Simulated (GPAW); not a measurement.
# SrMg (Pm-3m) in GPAW: band structure with LDA

Aim: the band structure of SrMg with LDA.

All numbers are computed with GPAW 26.7.0; they aren't measurements. Logs are shortened: lines on timing, memory, paths and dates and some standing lists are left out, and cuts for length are marked. The log counts tension as positive stress, the text compression.

## Step 1: The crystal as given

Symmetry: Pm-3m, No. 221, cubic system. Conventional cell: a = 3.900 Å, b = 3.900 Å, c = 3.900 Å, α = 90.00°, β = 90.00°, γ = 90.00°. Around Sr (site symmetry m-3m) lie 8 Mg at 3.38 Å. Mg (site symmetry m-3m) has 8 Sr at 3.38 Å as nearest neighbours.

## Step 2: Band structure, LDA

File run.py:

```python
from ase import Atoms
from ase.dft.bandgap import bandgap
from ase.io import write
from ase.units import Bohr, GPa
from gpaw import GPAW, PW
from gpaw.elf import elf_from_dft_calculation

atoms = Atoms(['Sr', 'Mg'],
              cell=[[3.9, 0.0, 0.0],
                    [0.0, 3.9, 0.0],
                    [0.0, 0.0, 3.9]],
              scaled_positions=[[0.5, 0.5, 0.5],
                                [0.0, 0.0, 0.0]],
              pbc=True)

calc = GPAW(mode=PW(800),
            xc='LDA',
            kpts={'size': (5, 5, 5), 'gamma': True},
            occupations={'name': 'fermi-dirac', 'width': 0.05},
            nbands=19,
            convergence={'density': 1e-05, 'energy': 1e-05},
            maxiter=150,
            txt='gpaw.txt')
atoms.calc = calc
energy = atoms.get_potential_energy()
forces = atoms.get_forces()
stress = atoms.get_stress()
calc.write('gs.gpw')
write('result.traj', atoms)
print(f'Energy: {energy:.6f} eV')
print('Forces (eV/A):')
print(forces.round(4))
print('Stress (GPa):', (stress / GPa).round(3))
print('Fermi level:', round(calc.get_fermi_level(), 4), 'eV')
print(f'Gap: {bandgap(calc)[0]:.4f} eV, direct: {bandgap(calc, direct=True)[0]:.4f} eV')

# fields on the real-space grid
write('density.cube', atoms, data=calc.get_pseudo_density() * Bohr**3)
write('potential.cube', atoms, data=calc.get_electrostatic_potential())
write('elf.cube', atoms, data=elf_from_dft_calculation(calc).data)

path = atoms.cell.bandpath('GXMGRX,MR', npoints=100, eps=1e-4)
bs_calc = calc.fixed_density(kpts=path, symmetry='off', nbands=31,
                             convergence={'bands': 'CBM+6.0', 'eigenstates': 1e-6}, txt='bands.txt')
bs = bs_calc.band_structure()
bs.write('bs.json')
print(f'Gap on the path: {bandgap(bs_calc)[0]:.4f} eV')
```

Potentials or basis: the program's PAW data sets (release 1.2.1) made for this functional, pw.

On the command line:

```sh
OMP_NUM_THREADS=1 python run.py
```

gpaw.txt:

```text
__  _  _
 | _ |_)|_||  |
 |__||  | ||/\| - 26.7.0

Input parameters:
  mode=PW(ecut=800.0),
  convergence={'density': 1e-05, 'energy': 1e-05},
  kpts=MonkhorstPack(size=(5, 5, 5), gamma=True),
  maxiter=150,
  nbands=19,
  occupations=Occupations(name='fermi-dirac', width=0.05),
  xc=XC(name='LDA')

Diagonalizing LCAO Hamiltonian
Converting LCAO to pw mode
   .---------.
  /|         |
 * |         |
 | |         |
 | |   Sr    |
 | .---------.
 |/         /
 Mg--------*

Atoms  # Å, Bohr magnetons
|   | symbol |        x |        y |        z |    initial magnetic moments |
|---|--------|----------|----------|----------|-----------------------------|
| 0 |     Sr | 1.950000 | 1.950000 | 1.950000 | ( 0.0000,  0.0000,  0.0000) |
| 1 |     Mg | 0.000000 | 0.000000 | 0.000000 | ( 0.0000,  0.0000,  0.0000) |

Unit cell  # Å
| periodic |        x |        y |        z |  lengths |    angles |
|----------|----------|----------|----------|----------|-----------|
|      yes | 3.900000 | 0.000000 | 0.000000 | 3.900000 | 90.000000 |
|      yes | 0.000000 | 3.900000 | 0.000000 | 3.900000 | 90.000000 |
|      yes | 0.000000 | 0.000000 | 3.900000 | 3.900000 | 90.000000 |

Number of symmetries: 48
Symmetry operations  # r_c * U_cc + t_c -> r_c
|    | kind |            matrix            |
|----|------|------------------------------|
|  0 |  E   |  1, 0, 0,  0, 1, 0,  0, 0, 1 |
|  1 |  σ   |  1, 0, 0,  0, 1, 0,  0, 0,-1 |
|  2 |  σ   |  1, 0, 0,  0, 0, 1,  0, 1, 0 |
|  3 |  C4  |  1, 0, 0,  0, 0, 1,  0,-1, 0 |
|  4 |  C4  |  1, 0, 0,  0, 0,-1,  0, 1, 0 |
|  5 |  σ   |  1, 0, 0,  0, 0,-1,  0,-1, 0 |
|  6 |  σ   |  1, 0, 0,  0,-1, 0,  0, 0, 1 |
|  7 |  C2  |  1, 0, 0,  0,-1, 0,  0, 0,-1 |
|  8 |  σ   |  0, 1, 0,  1, 0, 0,  0, 0, 1 |
|  9 |  C2  |  0, 1, 0,  1, 0, 0,  0, 0,-1 |
| 10 |  C3  |  0, 1, 0,  0, 0, 1,  1, 0, 0 |
| 11 |  S6  |  0, 1, 0,  0, 0, 1, -1, 0, 0 |
| 12 |  S6  |  0, 1, 0,  0, 0,-1,  1, 0, 0 |
| 13 |  C3  |  0, 1, 0,  0, 0,-1, -1, 0, 0 |
| 14 |  C4  |  0, 1, 0, -1, 0, 0,  0, 0, 1 |
| 15 |  S4  |  0, 1, 0, -1, 0, 0,  0, 0,-1 |
| 16 |  C3  |  0, 0, 1,  1, 0, 0,  0, 1, 0 |
| 17 |  S6  |  0, 0, 1,  1, 0, 0,  0,-1, 0 |
| 18 |  σ   |  0, 0, 1,  0, 1, 0,  1, 0, 0 |
| 19 |  C4  |  0, 0, 1,  0, 1, 0, -1, 0, 0 |
| 20 |  C2  |  0, 0, 1,  0,-1, 0,  1, 0, 0 |
| 21 |  S4  |  0, 0, 1,  0,-1, 0, -1, 0, 0 |
| 22 |  S6  |  0, 0, 1, -1, 0, 0,  0, 1, 0 |
| 23 |  C3  |  0, 0, 1, -1, 0, 0,  0,-1, 0 |
| 24 |  S6  |  0, 0,-1,  1, 0, 0,  0, 1, 0 |
| 25 |  C3  |  0, 0,-1,  1, 0, 0,  0,-1, 0 |
| 26 |  C4  |  0, 0,-1,  0, 1, 0,  1, 0, 0 |
| 27 |  σ   |  0, 0,-1,  0, 1, 0, -1, 0, 0 |
| 28 |  S4  |  0, 0,-1,  0,-1, 0,  1, 0, 0 |
| 29 |  C2  |  0, 0,-1,  0,-1, 0, -1, 0, 0 |
| 30 |  C3  |  0, 0,-1, -1, 0, 0,  0, 1, 0 |
| 31 |  S6  |  0, 0,-1, -1, 0, 0,  0,-1, 0 |
| 32 |  C4  |  0,-1, 0,  1, 0, 0,  0, 0, 1 |
| 33 |  S4  |  0,-1, 0,  1, 0, 0,  0, 0,-1 |
| 34 |  S6  |  0,-1, 0,  0, 0, 1,  1, 0, 0 |
| 35 |  C3  |  0,-1, 0,  0, 0, 1, -1, 0, 0 |
| 36 |  C3  |  0,-1, 0,  0, 0,-1,  1, 0, 0 |
| 37 |  S6  |  0,-1, 0,  0, 0,-1, -1, 0, 0 |
| 38 |  σ   |  0,-1, 0, -1, 0, 0,  0, 0, 1 |
| 39 |  C2  |  0,-1, 0, -1, 0, 0,  0, 0,-1 |
| 40 |  σ   | -1, 0, 0,  0, 1, 0,  0, 0, 1 |
| 41 |  C2  | -1, 0, 0,  0, 1, 0,  0, 0,-1 |
| 42 |  C2  | -1, 0, 0,  0, 0, 1,  0, 1, 0 |
| 43 |  S4  | -1, 0, 0,  0, 0, 1,  0,-1, 0 |
| 44 |  S4  | -1, 0, 0,  0, 0,-1,  0, 1, 0 |
| 45 |  C2  | -1, 0, 0,  0, 0,-1,  0,-1, 0 |
| 46 |  C2  | -1, 0, 0,  0,-1, 0,  0, 0, 1 |
| 47 |  i   | -1, 0, 0,  0,-1, 0,  0, 0,-1 |

BZ-sampling:
  Number of BZ points: 125
  Number of IBZ points: 10

  Monkhorst-Pack size: [5, 5, 5]
  Monkhorst-Pack shift: [0, 0, 0]

K-points  # in reciprocal-cell coordinates
|   |                                coordinates |     weight |
|---|--------------------------------------------|------------|
| 0 | (  0.00000000,   0.00000000,   0.00000000) | 0.00800000 |
| 1 | (  0.20000000,   0.00000000,   0.00000000) | 0.04800000 |
| 2 | (  0.20000000,   0.20000000,   0.00000000) | 0.09600000 |
| 3 | (  0.20000000,   0.20000000,   0.20000000) | 0.06400000 |
| 4 | (  0.40000000,   0.00000000,   0.00000000) | 0.04800000 |
| 5 | (  0.40000000,   0.20000000,   0.00000000) | 0.19200000 |
| 6 | (  0.40000000,   0.20000000,   0.20000000) | 0.19200000 |
| 7 | (  0.40000000,   0.40000000,   0.00000000) | 0.09600000 |
| 8 | (  0.40000000,   0.40000000,   0.20000000) | 0.19200000 |
| 9 | (  0.40000000,   0.40000000,   0.40000000) | 0.06400000 |

Plane wave coefficients: 3064
Cutoff: 800.0 eV

Spin-components: 1 (collinear spins)
Bands:           19
Projectors:      10
Spin-degeneracy: 2
Datatype:        complex128

Parallelization:
  kpt:    1
  domain: 1
  band:   1

Density:
  Valence electrons: 20.0
  Components: 1
  Grid points: [27 27 27]
  Charge: 0.0  # |e|

Potential:
  Grid points: [27 27 27]

species:
  Sr:
    name:    Strontium
    Z:       38.0
    valence: 10
    core:    28
    charge:  0.0  # [|e|]
    compensation charges:
      type: gauss
      rc: 0.40  # [Å]
      lmax: 2
    cutoffs:
      filter: 2.39  # [Å]
      core: 1.85  # [Å]
    projectors
    | kind |    occ | energy [eV] | rcut [Å] |
    |------|--------|-------------|----------|
    |   4s |  2.000 |     -40.901 |    1.291 |
    |   5s |  2.000 |      -3.641 |    1.291 |
    |   4p |  6.000 |     -22.864 |    1.291 |
    |    p |        |       4.348 |    1.291 |
    |    d |        |       0.000 |    1.254 |

    Using partial waves for Sr as LCAO basis

  Mg:
    name:    Magnesium
    Z:       12.0
    valence: 10
    core:    2
    charge:  0.0  # [|e|]
    compensation charges:
      type: gauss
      rc: 0.33  # [Å]
      lmax: 2
    cutoffs:
      filter: 1.86  # [Å]
      core: 0.54  # [Å]
    projectors
    | kind |    occ | energy [eV] | rcut [Å] |
    |------|--------|-------------|----------|
    |   2s |  2.000 |     -79.291 |    1.090 |
    |   3s |  2.000 |      -4.782 |    1.090 |
    |   2p |  6.000 |     -46.725 |    1.085 |
    |   3p |  0.000 |      -1.374 |    1.085 |
    |    d |        |       0.000 |    1.037 |

    Using partial waves for Mg as LCAO basis

Reference energy: -91823.965080  # eV

eigensolver:
  PPCG
  Converge bands: occupied
  niter=2

density mixing:
  MSR1-Mixer
  Pratt-step length: 0.05
  Maximum mixing coefficient: 0.75
  Old densities: 10
  SVD Regularization: 0.005
  Good broyden scale: 1.0
  Trust region scale: 1.0
  Backstep threshold: 4.0
  History deletion threshold: 6.0
  Fourier metric: weight=20.0, sigma=0.015

occupation numbers:
  Fermi-Dirac:
    width: 0.0500  # eV

poisson solver:
  ecut: 6400.0  # eV

xc functional:
  name: None

convergence criteria:
- Maximum integral of absolute [dens]ity change: 1e-05 electrons / valence electron
- Maximum [total energy] change in last 3 cyles: 1e-05 eV / valence electron
- Maximum integral of absolute [eigenst]ate change: 4e-08 eV^2 / valence electron
maximum number of iterations: 150

SCF iterations
|iter     | |      energy | eigst |  dens |
|---------|-|-------------|-------|-------|
|iter:   1| |   -3.982016 | +0.25 |       |
|iter:   2| |   -3.993447 | -2.05 | -1.59 |
|iter:   3| |   -3.967180 | -2.75 | -1.62 |
|iter:   4| |   -3.966346 | -3.37 | -2.06 |
|iter:   5| |   -3.966618 | -5.07 | -2.57 |
|iter:   6| |   -3.966621 | -6.32 | -3.49 |
|iter:   7| |   -3.966621c| -8.13c| -4.10 |
|iter:   8| |   -3.966621c| -8.01c| -4.56 |
|iter:   9| |   -3.966621c| -8.88c| -5.84c|

Converged in 9 steps
Energy contributions relative to reference atoms: (reference = -91823.965080)

Energy contributions:
  Kinetic:           3.933131
  Coulomb:           1.139838
  Zero:             -0.313887
  External:          0.000000
  Xc:               -8.720246
  Entropy:          -0.010917
  Spinorbit:         0.000000
  ----------------------------
  Free energy:      -3.972080
  Extrapolated:     -3.966621

dipole moment: (-5.671653, -5.671653, -5.671653)  # |e|*Ang

Fermi level: 4.722
Eigenvalues  # (at kpt = [0.000, 0.000, 0.000])
| band index |      eig [eV] | occ [0-2] |
|------------|---------------|-----------|
|          0 |       -70.434 |     2.000 |
|          1 |       -37.885 |     2.000 |
|          2 |       -37.885 |     2.000 |
|          3 |       -37.885 |     2.000 |
|          4 |       -30.722 |     2.000 |
|          5 |       -12.717 |     2.000 |
[... 9 lines left out ...]
|         15 |         9.826 |     0.000 |
|         16 |         9.826 |     0.000 |
|        ... |               |           |
|         18 |        14.229 |     0.000 |

No gap
No difference between direct/indirect transitions

Forces  # eV/Ang
|        x |        y |        z |
|----------|----------|----------|
| -0.00000 | -0.00000 | -0.00000 |  # Sr   0
|  0.00000 |  0.00000 |  0.00000 |  # Mg   1

Stress tensor  # eV/Ang^3
|         x |         y |         z |
|-----------|-----------|-----------|
| -0.022726 |  0.000000 |  0.000000 |
|  0.000000 | -0.022726 |  0.000000 |
|  0.000000 |  0.000000 | -0.022726 |

# Writing to gs.gpw (mode='')
```

Run time: 83 s. Hardware: 1 thread of Intel Xeon Platinum 8488C (Sapphire Rapids), shared host; peak memory 0.4 GiB.

What came out:

- Free energy: -3.9721 eV
- Pressure: 3.6 GPa
- Band gap along the path: none (metal or under the smearing width)

Levels at the corners of the path, in eV from the Fermi level:
```csv
point,band 6,band 7,band 8,band 9,band 10,band 11,band 12,band 13,band 14,band 15
Γ,-17.44,-17.44,-17.44,-5.25,0.66,0.66,4.43,4.43,4.43,5.10
X,-17.74,-17.41,-17.41,-2.61,-2.45,1.67,2.39,2.39,5.33,5.54
M,-17.69,-17.69,-17.38,-2.39,0.23,0.23,0.39,3.29,3.29,6.69
Γ,-17.44,-17.44,-17.44,-5.25,0.66,0.66,4.43,4.43,4.43,5.10
R,-17.65,-17.65,-17.65,-0.78,-0.78,-0.78,1.12,3.88,3.88,3.88
X,-17.74,-17.41,-17.41,-2.61,-2.45,1.67,2.39,2.39,5.33,5.54
M,-17.69,-17.69,-17.38,-2.39,0.23,0.23,0.39,3.29,3.29,6.69
R,-17.65,-17.65,-17.65,-0.78,-0.78,-0.78,1.12,3.88,3.88,3.88
```
